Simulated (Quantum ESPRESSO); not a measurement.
The system is IrPt3.

```
Pt Ir
1.0
     3.95125    0.00000    0.00000
     0.00000    3.95125    0.00000
     0.00000    0.00000    3.95125
Pt Ir
3 1
Cartesian
  1.9756 1.9756 0.0000
  1.9756 0.0000 1.9756
  0.0000 1.9756 1.9756
  0.0000 0.0000 0.0000
```

The cell comes from a database or a generator and needn't be the stable form of this composition.

- Program: Quantum ESPRESSO 7.5
- Task: single point
- Functional: PBEsol
- Potentials or basis: GBRV 1.5 PBEsol
- Cutoff: 612 eV
- Density cutoff: 4898 eV
- k mesh: 7 × 7 × 7
- Occupations: fermi-dirac, width 0.05 eV
- Spin: no spin polarisation

On this cell: pressure -12.5 GPa; largest force zero by symmetry; band gap on the k mesh none (metal or under the smearing width).

The same run follows on a disturbed copy (atoms moved at random, drawn with an rms of 0.05 Å):

```
Pt Ir
1.0
     3.95125    0.00000    0.00000
     0.00000    3.95125    0.00000
     0.00000    0.00000    3.95125
Pt Ir
3 1
Direct
  0.50926 0.50108 0.99645
  0.50521 0.99968 0.50523
  0.99336 0.51493 0.48680
  0.01170 0.99795 0.00658
```

Problem. What changes?

Solution. The energy (extrapolated to zero smearing) moves by +16.3 meV/atom; pressure -11.7 GPa; largest force 1.131 eV/Å; band gap on the k mesh none (metal or under the smearing width).

Forces in eV/Å, atoms in the order of the input:
```
Pt  -0.334 -0.103 -0.023
Pt  -0.167  0.400 -0.168
Pt   0.666 -0.687  0.603
Ir  -0.165  0.390 -0.412
```

Stress tensor (GPa, compression positive):
```
-11.82  -0.17   0.14
 -0.17 -11.61  -0.40
  0.14  -0.40 -11.54
```

Run times: of two timed runs behind this (PBEsol single point; inputs of 4 atoms), the shorter needed 33 s of wall time and the longer 2.6 min, on 2 MPI ranks of Intel Xeon Platinum 8488C (Sapphire Rapids). Launch command of the longer: `OMP_NUM_THREADS=1 mpirun -n 2 pw.x -nk 2 -in pw.in > pw.out`. The hosts were shared with other jobs.
